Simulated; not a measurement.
# WS₂: energy over the lattice constants a and c, part 2 of 3

Aim: map the energy of WS2 (P-6m2, No. 187; 3 atoms in the cell) over two coordinates, and find its wells, ridges and stiffness.

DFT PBE+D3(BJ), scalar-relativistic, plane waves, PAW.

### 6 Grid point (3.16 Å, 16.18 Å)

input.yaml reads:

```yaml
crystal:
  lattice:
    - [3.1598870966, 0.0, 0.0]
    - [-1.5799435483, 2.7365424987, 0.0]
    - [0.0, 0.0, 16.1776]
  atoms:
    - { symbol: W, position: [0.3333333333, 0.6666666667, 0.0] }
    - { symbol: S, position: [0.6666666667, 0.3333333333, 0.9069649217] }
    - { symbol: S, position: [0.6666666667, 0.3333333333, 0.0930350783] }
basis:
  ecutwfc: 420
kpoints:
  mp_grid: { grid: [12, 12, 2] }
hamiltonian:
  xc: pbe
  pseudopotentials: { kind: paw, paw: { folder: soft_1 } }
  dispersion: d3bj
scf:
  occupations: { method: gaussian, width: 0.05 }
output:
  forces: true
  stress: true
  eigenvalues: true
  write_density: true
  write_potential: true
  elf: true
  volumetric_format: npy
relax:
  adjacent_minimum: "off"
  f_tol: 0.01
  max_steps: 30
```

Launch:

```bash
dft run input.yaml --threads 1 --pin off --max-ram 2048MiB --backend cpu --events-out ev --progress --plain --runs-dir out
```

What it wrote:

```text
Warning: output.stress: scf.convergence.dr2_threshold = 1e-7 eV (the SCF's general default) is looser than the 3e-10 eV advised for a printed stress (1e-10 eV for each atom of the cell: 3). What an SCF threshold leaves in a stress goes as its square root, and in the free energy as the threshold itself, and one threshold admits the most on a small cell: of the crystals measured, under no hybrid functional and no lock of the moments, on runs that ended without the residual-converged pass, on stresses that held no estimate of that error, the worst erred by over 100 MPa in a component at 1e-7 eV an atom and by under 5 at 1e-10. Every solve of this run answers to scf.convergence.dr2_threshold, and the tensor of one is reported: a single SCF on the reported geometry and on this run's grids (its basis.xc_grid and basis.ecutrho_ratio typed), with scf.convergence.dr2_threshold at 3e-10 eV or tighter, prints it and tightens no other solve. Else set scf.convergence.dr2_threshold to 3e-10 eV or tighter. The threshold is an SCF's pass mark: one that does not reach it within its budget of iterations ends unconverged, or closes short of it on a stop that the run arms, and scf.convergence.dr2_threshold's page says what that costs each kind of run
Warning: RAYON_NUM_THREADS=1 ignored (pool sized by the plan → 1); use --threads N
Engine: dft, aarch64-unknown-linux-gnu
Pseudopotentials: kind: paw
Pseudopotential: W, paw, valence charge 14, recommended cutoff 420 eV (normal), <dir>
Pseudopotential: S, paw, valence charge 6, recommended cutoff 420 eV (normal), <dir>
Functional definition: PBE
  parameter kappa = 0.804
  parameter beta = 0.06672455060314922
  exchange = pbe_x(kappa = kappa, mu = beta*pi^2/3)
  correlation = pbe_c(beta = beta)
Crystal: 3 atoms, lattice volume = 139.890 Å³
Basis set: ecut = 420 eV, 2731 PW (Γ), exchange–correlation on 48×48×240 points (8 copies of the dense FFT grid, shifted against one another)
Bands: 17, of which v1, the nominal top of the filled ones, is band 13 counted from 1 (12 counted from 0)
Symmetry: 12 space group operations
Space group: P-6m2 (ITA 187), of the structure as read, at distance tolerance 5.2e-5 Å
k-points: 38 of 288 (time reversal used)
Non-local potential: W, projectors of the file, l = 0: 3, l = 1: 2, l = 2: 2, l = 3: 1
Non-local potential: S, projectors of the file, l = 0: 2, l = 1: 2, l = 2: 1
PAW form: soft (Blöchl's): semilocal exchange-correlation on the pseudo side does not see the compensation charge
PAW one-centre angular grid: W, 590 points (default); XC on 64 Gauss nodes
PAW one-centre angular grid: S, 110 points (default); XC on 64 Gauss nodes
Initial density: superposition of atomic densities (neutral atoms: chi_scale 0, normalization atom)
Initial wavefunctions: pseudopotential atomic-orbital guess
Functional: x = pbe(κ = 0.804, μ = 0.2195149727645171), c = pbe(β = 0.06672455060314922)
SCF iter   1: F=—  HF=-12193.779032 eV  |F-HF|=—  |Δ(HF+E_count)|=         —  Δρ=2.97e-2  dr2=1.38e0  ethr=3.10e-3  ⟨swp⟩=10.5  Hψ=5167  notcnv=0
preconditioner: auto → none  [insulator: Δε(μ)=1.327 eV  Ē_g=9.365 eV  σ=0.050 eV  W_gap=1.00  n_scr=10 (ndim 8)  ℏωp=13.3 eV  f_vac=0.589  D(μ)=0.00/eV (n_scr^D=0)  ε∞_Penn≈3.0]
SCF iter   2: F=—  HF=-12193.383993 eV  |F-HF|=—  |Δ(HF+E_count)|=   3.95e-1  Δρ=1.24e-2  dr2=1.73e-1  ethr=3.10e-3  ⟨swp⟩=3.8  Hψ=1822  notcnv=0
SCF iter   3: F=—  HF=-12193.387418 eV  |F-HF|=—  |Δ(HF+E_count)|=   3.43e-3  Δρ=8.34e-3  dr2=2.11e-1  ethr=6.66e-4  ⟨swp⟩=3.1  Hψ=1255  notcnv=0
SCF iter   4: F=—  HF=-12193.358343 eV  |F-HF|=—  |Δ(HF+E_count)|=   2.91e-2  Δρ=4.37e-3  dr2=3.57e-2  ethr=6.66e-4  ⟨swp⟩=3.2  Hψ=1367  notcnv=0
SCF iter   5: F=—  HF=-12193.353074 eV  |F-HF|=—  |Δ(HF+E_count)|=   5.27e-3  Δρ=1.17e-3  dr2=2.16e-3  ethr=1.37e-4  ⟨swp⟩=2.3  Hψ=966  notcnv=0
SCF iter   6: F=—  HF=-12193.352737 eV  |F-HF|=—  |Δ(HF+E_count)|=   3.37e-4  Δρ=1.68e-4  dr2=2.88e-5  ethr=8.31e-6  ⟨swp⟩=2.1  Hψ=953  notcnv=0
SCF iter   7: F=-12193.352748 eV  HF=-12193.352748 eV  |F-HF|=5.37e-7  |Δ(HF+E_count)|=   1.15e-5  Δρ=3.79e-5  dr2=1.30e-6  ethr=9.62e-9  ⟨swp⟩=15.2  Hψ=7385  notcnv=0
SCF 1 converged in 7 iterations: F = -12193.352748 eV  dr2 = 1.30e-6
relax step   1: F+E_penalty+E_count = -12193.35274759 eV  Δ(F+E_penalty+E_count) = +0.000e0 eV  max|allowed force component| = 1.547e0 eV/Å  Δτ_max = 0.0000 Å  (7 SCF iters, dr2 threshold 2.50e-6 eV, accepted)
Initial density: handed on by an earlier stage of this run
Initial wavefunctions: those handed on with the density
iter 1 solved again at ethr=3.02e-4 eV; its pass at ethr=3.10e-3 eV (dr2=7.85e-2 eV) is discarded
SCF iter   1: F=—  HF=-12193.455156 eV  |F-HF|=—  |Δ(HF+E_count)|=         —  Δρ=5.76e-3  dr2=6.86e-2  ethr=3.02e-4  ⟨swp⟩=2.1  Hψ=3419  notcnv=0
preconditioner: auto → none  [insulator: Δε(μ)=1.861 eV  Ē_g=8.694 eV  σ=0.050 eV  W_gap=1.00  n_scr=10 (ndim 8)  ℏωp=13.3 eV  f_vac=0.586  D(μ)=0.00/eV (n_scr^D=0)  ε∞_Penn≈3.3]
SCF iter   2: F=—  HF=-12193.469446 eV  |F-HF|=—  |Δ(HF+E_count)|=   1.43e-2  Δρ=5.87e-3  dr2=1.84e-1  ethr=2.64e-4  ⟨swp⟩=4.2  Hψ=1671  notcnv=0
SCF iter   3: F=—  HF=-12193.443476 eV  |F-HF|=—  |Δ(HF+E_count)|=   2.60e-2  Δρ=2.29e-3  dr2=1.59e-2  ethr=2.64e-4  ⟨swp⟩=3.2  Hψ=1359  notcnv=0
SCF iter   4: F=—  HF=-12193.441287 eV  |F-HF|=—  |Δ(HF+E_count)|=   2.19e-3  Δρ=6.39e-4  dr2=7.72e-4  ethr=6.11e-5  ⟨swp⟩=1.6  Hψ=809  notcnv=0
SCF iter   5: F=-12193.441216 eV  HF=-12193.441221 eV  |F-HF|=4.57e-6  |Δ(HF+E_count)|=   6.61e-5  Δρ=9.43e-5  dr2=9.71e-6  ethr=3.85e-7  ⟨swp⟩=17.0  Hψ=7954  notcnv=0
SCF 2 converged in 5 iterations: F = -12193.441216 eV  dr2 = 9.71e-6
relax step   2: F+E_penalty+E_count = -12193.44121637 eV  Δ(F+E_penalty+E_count) = -8.847e-2 eV  max|allowed force component| = 5.818e-1 eV/Å  Δτ_max = 0.1012 Å  (5 SCF iters, dr2 threshold 1.00e-4 eV, accepted)
SCF iter   1: F=—  HF=-12193.460587 eV  |F-HF|=—  |Δ(HF+E_count)|=         —  Δρ=1.71e-3  dr2=6.44e-3  ethr=2.48e-4  ⟨swp⟩=4.1  Hψ=2022  notcnv=0
preconditioner: auto → none  [insulator: Δε(μ)=1.899 eV  Ē_g=8.763 eV  σ=0.050 eV  W_gap=1.00  n_scr=10 (ndim 8)  ℏωp=13.3 eV  f_vac=0.592  D(μ)=0.00/eV (n_scr^D=0)  ε∞_Penn≈3.3]
SCF iter   2: F=—  HF=-12193.461535 eV  |F-HF|=—  |Δ(HF+E_count)|=   9.48e-4  Δρ=1.70e-3  dr2=1.53e-2  ethr=2.48e-5  ⟨swp⟩=3.2  Hψ=1733  notcnv=0
SCF iter   3: F=—  HF=-12193.459266 eV  |F-HF|=—  |Δ(HF+E_count)|=   2.27e-3  Δρ=6.44e-4  dr2=1.26e-3  ethr=2.48e-5  ⟨swp⟩=2.0  Hψ=1046  notcnv=0
SCF iter   4: F=—  HF=-12193.459078 eV  |F-HF|=—  |Δ(HF+E_count)|=   1.88e-4  Δρ=1.60e-4  dr2=3.41e-5  ethr=4.85e-6  ⟨swp⟩=2.5  Hψ=917  notcnv=0
SCF iter   5: F=-12193.459072 eV  HF=-12193.459073 eV  |F-HF|=9.61e-7  |Δ(HF+E_count)|=   5.11e-6  Δρ=3.04e-5  dr2=1.52e-6  ethr=8.14e-8  ⟨swp⟩=17.2  Hψ=7012  notcnv=0
SCF 3 converged in 5 iterations: F = -12193.459072 eV  dr2 = 1.52e-6
  Residual-converged pass: ⟨swp⟩=1.0  Hψ=798  notcnv=0  max |occ|·‖R‖ = 7.0e-9 eV (tolerance 1.0e-8 eV)  dr2=1.52e-6  dr2_onsite=5.16e-8  max |Δocc| = 2.6e-169
relax step   3: F+E_penalty+E_count = -12193.45907209 eV  Δ(F+E_penalty+E_count) = -1.786e-2 eV  max|allowed force component| = 1.337e-2 eV/Å  Δτ_max = 0.0310 Å  (5 SCF iters, dr2 threshold 2.12e-5 eV, accepted)
iter 1 solved again at ethr=5.82e-9 eV; its pass at ethr=3.10e-3 eV (dr2=1.51e-6 eV) is discarded
SCF iter   1: F=—  HF=-12193.459070 eV  |F-HF|=—  |Δ(HF+E_count)|=         —  Δρ=3.04e-5  dr2=1.51e-6  ethr=5.82e-9  ⟨swp⟩=1.0  Hψ=2204  notcnv=0
preconditioner: auto → none  [insulator: Δε(μ)=1.917 eV  Ē_g=8.777 eV  σ=0.050 eV  W_gap=1.00  n_scr=10 (ndim 8)  ℏωp=13.3 eV  f_vac=0.592  D(μ)=0.00/eV (n_scr^D=0)  ε∞_Penn≈3.3]
SCF iter   2: F=—  HF=-12193.459074 eV  |F-HF|=—  |Δ(HF+E_count)|=   3.30e-6  Δρ=2.93e-5  dr2=4.27e-6  ethr=5.82e-9  ⟨swp⟩=2.8  Hψ=1184  notcnv=0
SCF iter   3: F=—  HF=-12193.459073 eV  |F-HF|=—  |Δ(HF+E_count)|=   6.35e-7  Δρ=1.25e-5  dr2=2.21e-7  ethr=5.82e-9  ⟨swp⟩=2.0  Hψ=908  notcnv=0
SCF iter   4: F=-12193.459073 eV  HF=-12193.459073 eV  |F-HF|=3.95e-9  |Δ(HF+E_count)|=   6.58e-9  Δρ=1.99e-6  dr2=6.66e-9  ethr=3.85e-10  ⟨swp⟩=11.1  Hψ=4885  notcnv=0
SCF 4 converged in 4 iterations: F = -12193.459073 eV  dr2 = 6.66e-9
relax step   4: F+E_penalty+E_count = -12193.45907296 eV  Δ(F+E_penalty+E_count) = -8.721e-7 eV  max|allowed force component| = 1.356e-2 eV/Å  Δτ_max = 0.0000 Å  (4 SCF iters, accepted)
SCF iter   1: F=—  HF=-12193.459080 eV  |F-HF|=—  |Δ(HF+E_count)|=         —  Δρ=3.80e-5  dr2=3.00e-6  ethr=1.20e-7  ⟨swp⟩=2.5  Hψ=1648  notcnv=0
preconditioner: auto → none  [insulator: Δε(μ)=1.919 eV  Ē_g=8.775 eV  σ=0.050 eV  W_gap=1.00  n_scr=10 (ndim 8)  ℏωp=13.3 eV  f_vac=0.592  D(μ)=0.00/eV (n_scr^D=0)  ε∞_Penn≈3.3]
SCF iter   2: F=—  HF=-12193.459083 eV  |F-HF|=—  |Δ(HF+E_count)|=   3.28e-6  Δρ=3.68e-5  dr2=7.11e-6  ethr=1.15e-8  ⟨swp⟩=3.2  Hψ=1608  notcnv=0
SCF iter   3: F=—  HF=-12193.459082 eV  |F-HF|=—  |Δ(HF+E_count)|=   1.04e-6  Δρ=1.44e-5  dr2=6.29e-7  ethr=1.15e-8  ⟨swp⟩=2.0  Hψ=908  notcnv=0
SCF iter   4: F=-12193.459082 eV  HF=-12193.459082 eV  |F-HF|=1.47e-8  |Δ(HF+E_count)|=   9.36e-8  Δρ=3.90e-6  dr2=2.32e-8  ethr=3.85e-10  ⟨swp⟩=10.4  Hψ=5531  notcnv=0
SCF 5 converged in 4 iterations: F = -12193.459082 eV  dr2 = 2.32e-8
relax step   5: F+E_penalty+E_count = -12193.45908218 eV  Δ(F+E_penalty+E_count) = -9.216e-6 eV  max|allowed force component| = 2.776e-6 eV/Å  Δτ_max = 0.0007 Å  (4 SCF iters, accepted)
WARN: The output density's exchange-correlation potential varies sharply where the density is thin. Do not read a vacuum level from v_tot or v_xc, or from such a field of the output density. On a cell that repeats whose density bears no net charge and no dipole along the vacuum's axis use v_es (v_loc + v_h of the components); under efield.dipole_correction with no amplitude use v_es + v_field, which holds any external_charges[].barrier, or the levels of the report's work_function block, which leave it out; under a non-zero efield.amplitude the vacuum is tilted and has no level; on a cell that repeats and bears such a dipole with no correction it is tilted too, and efield.dipole_correction with no amplitude gives each side of its ramp a level where efield: is served; in a cell that repeats whose density bears a net charge (total_charge, or a fill off its count) it is curved and has none; of a slab under crystal.periodic whose density bears no net charge use v_es, which has a level on each side, short of where the two are joined; of another it falls or rises all the way out and has none; of a slab beside external_charges read slab_vacuum_level instead, which it has where they leave it neutral. The grid or the basis barely resolves most such structure, and the values can differ between equally converged runs; as a rule a tighter scf.convergence.dr2_threshold does not remove it. Where the density itself ripples (under the LDA too) a higher basis.ecutwfc lessens it. The files hold the spikes' plane waves up to the density's cutoff. Files: v_tot_of_output_density and the like, and their columns of v_z.tsv (output.write_potential); v_xc_of_output_density and the like, and their columns of v_comp_z.tsv (output.write_potential_components). Measured: with its Gaussian average of σ = 0.25 Å subtracted twice, the exchange-correlation potential is over 0.1 eV at 161 of the grid points where the equally averaged density (valence and model cores) is under 1e-3 e/Å³, and 0.587 eV at the most among them, at an averaged density of 3.1e-8 e/Å³. See output.write_potential in the manual, Limitations
SCF converged after 4 iterations
Free energy (F): -12193.459082 eV
Harris-Foulkes:  -12193.459082 eV  (|F-HF|=1.47e-8)
Internal energy: -12193.459082 eV  (E = F + TS)
E sigma→0 (E₀):  -12193.459082 eV
Fermi energy:    1.637791 eV
--- Per-component energies (eV) ---
  E_band       = -456.629598
  E_kinetic    = 634.158019
  E_local      = -11602.673939  (includes V_loc(G=0)·N_el)
  E_nonlocal   = 43.788347
  E_hartree    = 5523.325988
  E_xc         = -445.876953
  E_vxc        = -397.317349  (∫ρ·V_xc dr)
  E_paw        = -9794.686915  (= ΣΔE_a)
  E_vpaw       = -181.245863  (= ΣTr[D̂ρ^β])
  E_aug_tail   = 0.000154  (compensation charges beyond the density's cutoff)
  E_ewald      = 3449.439129
  E_disp       = -0.932914  (pairwise vdW)
  E_smearing   = -0.000000  (= −TS)
  E_closure    = 0.000000  (closes the sum)
  Σ components = -12193.459082   (vs F -12193.459082, Δ=0.00e0)
--- Forces (eV/Å), atoms counted from 1 ---
  atom   1  W      0.00000000     0.00000000     0.00000000
  atom   2  S      0.00000000    -0.00000000    -0.00000278
  atom   3  S      0.00000000    -0.00000000     0.00000278
  max |Σ_I F_I| component: 8.33e-17 eV/Å
--- Stress (GPa, compression-positive) ---
       -0.016014      -0.000000       0.000000
       -0.000000      -0.016014       0.000000
        0.000000       0.000000      -0.017687
  P = ⅓ Tr σ = -0.0166 GPa (-0.166 kbar)
--- Band table (eV; the first three rows and the last of 38) ---
  k-point 0: bands = ["-73.2755", "-37.5410", "-37.3636", "-37.3636", "-14.1536", "-12.5169", "-5.7435", "-2.1375", "-2.1375", "-1.5148", "-0.8903", "-0.8903", "0.5475", "3.6172", "3.6172", "3.7492", "3.7492"]
  k-point 1: bands = ["-73.2755", "-37.5410", "-37.3636", "-37.3636", "-14.1536", "-12.5169", "-5.7435", "-2.1375", "-2.1375", "-1.5148", "-0.8903", "-0.8903", "0.5476", "3.6173", "3.6173", "3.7492", "3.7492"]
  k-point 2: bands = ["-73.2743", "-37.5366", "-37.3883", "-37.3694", "-14.0361", "-12.4731", "-5.6025", "-2.4418", "-2.0222", "-1.8853", "-1.0750", "-0.7284", "0.4982", "3.4524", "3.5149", "3.6452", "3.8335"]
  k-point 37: bands = ["-73.2546", "-37.6312", "-37.5963", "-37.4657", "-11.6334", "-11.5622", "-5.1453", "-4.7240", "-3.8488", "-3.2180", "-2.6097", "-1.7510", "0.6784", "2.5972", "3.9733", "4.7509", "6.3181"]
--- Relaxed structure (5 steps of the walk, 5 accepted, 0 SCFs on fresh bases) ---
  F+E_penalty+E_count = -12193.45908218 eV   max|allowed force component| = 2.776e-6 eV/Å
  atoms:
    - { symbol: W, position: [0.3333333333333333, 0.6666666666666666, 7.148664309402329e-20] }
    - { symbol: S, position: [0.6666666666666665, 0.3333333333333333, 0.9025838807805711] }
    - { symbol: S, position: [0.6666666666666665, 0.3333333333333333, 0.09741611921942896] }
```

It took 79 s on 1 thread of Arm Neoverse N1, shared host; peak memory 0.39 GiB.

The steps of the relaxation:

```csv
step,E - E(step 1) (eV/cell),largest force component (eV/Å)
1,0.0000,1.5471
2,-0.0885,0.5818
3,-0.1063,0.0134
4,-0.1063,0.0136
5,-0.1063,0.0000
```

Step 1 is the start.

Density in a lattice plane of the grid's cell (edges 3.16 and 16.18 Å, at 0.333 of the third edge), which holds S.

Values in e/Å³, 12 rows by 6 columns:
```
0.46 0.20 0.48 1.13 0.51 1.09
0.07 0.03 0.07 0.22 0.34 0.22
0.00 0.00 0.00 0.00 0.00 0.00
0.00 0.00 0.00 0.00 0.00 0.00
0.00 0.00 0.00 0.00 0.00 0.00
0.00 0.00 0.00 0.00 0.00 0.00
0.00 0.00 0.00 0.00 0.00 0.00
0.00 0.00 0.00 0.00 0.00 0.00
0.00 0.00 0.00 0.00 0.00 0.00
0.07 0.03 0.07 0.22 0.34 0.22
0.46 0.20 0.48 1.13 0.51 1.09
0.53 1.00 0.59 0.28 0.24 0.28
```
Columns run along the first of these edges and rows up along the second, over one cell in 6 and 12 even steps from the bottom left corner. Atoms in the plane (fractional): S at (0.67, 0.90), S at (0.67, 0.10).

ELF in the same plane.

Values, 12 rows by 6 columns:
```
0.70 0.20 0.69 0.67 0.05 0.64
0.42 0.03 0.42 0.88 0.93 0.87
0.01 0.00 0.01 0.09 0.17 0.09
0.00 0.00 0.00 0.00 0.00 0.00
0.00 0.00 0.00 0.00 0.00 0.00
0.00 0.00 0.00 0.00 0.00 0.00
0.00 0.00 0.00 0.00 0.00 0.00
0.00 0.00 0.00 0.00 0.00 0.00
0.01 0.00 0.01 0.09 0.17 0.09
0.42 0.03 0.42 0.88 0.93 0.87
0.70 0.20 0.69 0.67 0.05 0.64
0.23 0.41 0.25 0.18 0.17 0.18
```
Columns run along the first of these edges and rows up along the second, over one cell in 6 and 12 even steps from the bottom left corner. Atoms in the plane (fractional): S at (0.67, 0.90), S at (0.67, 0.10).

Both are smooth fields of the valence electrons: close to the nuclei they are not physical.

Maxima of ELF outside the ion cores: 0.95 beside S, off the lines to its neighbours, 1.0 Å from S; 0.87 on the S–W line, 0.8 Å from S; 0.55 between the atoms, 1.8 Å from W.

That is −0.21 meV/atom from the zero.

[end of part 2 of 3]
